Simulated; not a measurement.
**La in [Xe] 5d1 6s2: an all-electron calculation**

What are the levels of neutral lanthanum, how large are its shells, and how does its energy divide?

Method: scalar-relativistic Kohn-Sham, r2SCAN, spin-polarised, spherical densities, finite nucleus; open shells are filled with parallel spins first. Code: a radial shooting solver on a logarithmic mesh, Libxc functionals.

## 1. What is computed

```
element            : lanthanum (Z = 57)
charge             : 0
electrons          : 57
configuration      : [Xe] 5d1 6s2
nuclear rms radius : 4.855 fm
```

The outer shells:

La
```
[Xe] core
5d [↑ ][  ][  ][  ][  ]
6s [↑↓]
```

## 2. The run

The run's settings:

```text
Z 57
configuration [Xe] 5d1 6s2
relativity scalar-relativistic
functional r2scan,r2scan
spin polarised
nucleus finite rms 4.855 fm
c 137.035999084
```

Launch:

```console
python run_ks.py task.json out
```

This one command runs every case of the session in turn.

Q: Predict the outcome of this run.

**Answer**, as computed:

```
                        quantity                     value
                    total energy        -8493.9601 hartree
exchange-correlation share of it                    2.40 %
                            −T/E                    1.0577
          highest occupied level          5d up, -3.333 eV
    most extended occupied level  6s down, <r> = 4.63 bohr
 radius at density 0.001 e/bohr³                 5.53 bohr
    maxima of the radial density                         4
         ionisation energy, NIST           5.577 (exp.) eV
```

The radial density shows 4 maxima for 6 occupied principal shells; where shells overlap, one shows as a shoulder or not at all. Relativity lifts −T/E to 1.058. Minus the highest eigenvalue, 3.333 eV, is 60 % of the tabulated ionisation energy (5.577 eV); the potential of a semilocal functional falls off too fast, so its top eigenvalue is too shallow. Open shells are spherical and high-spin; term and fine-structure splittings are not resolved. Spin-orbit splitting is averaged out at the scalar-relativistic level.

**Sources of the measured values.**

From NIST: ionisation energy of La 5.5769 ± 0.0006 eV.

Cost: the run behind this took 0.34 s of wall time on one thread of Arm Neoverse N1. The host was shared with other jobs, which can slow a run.
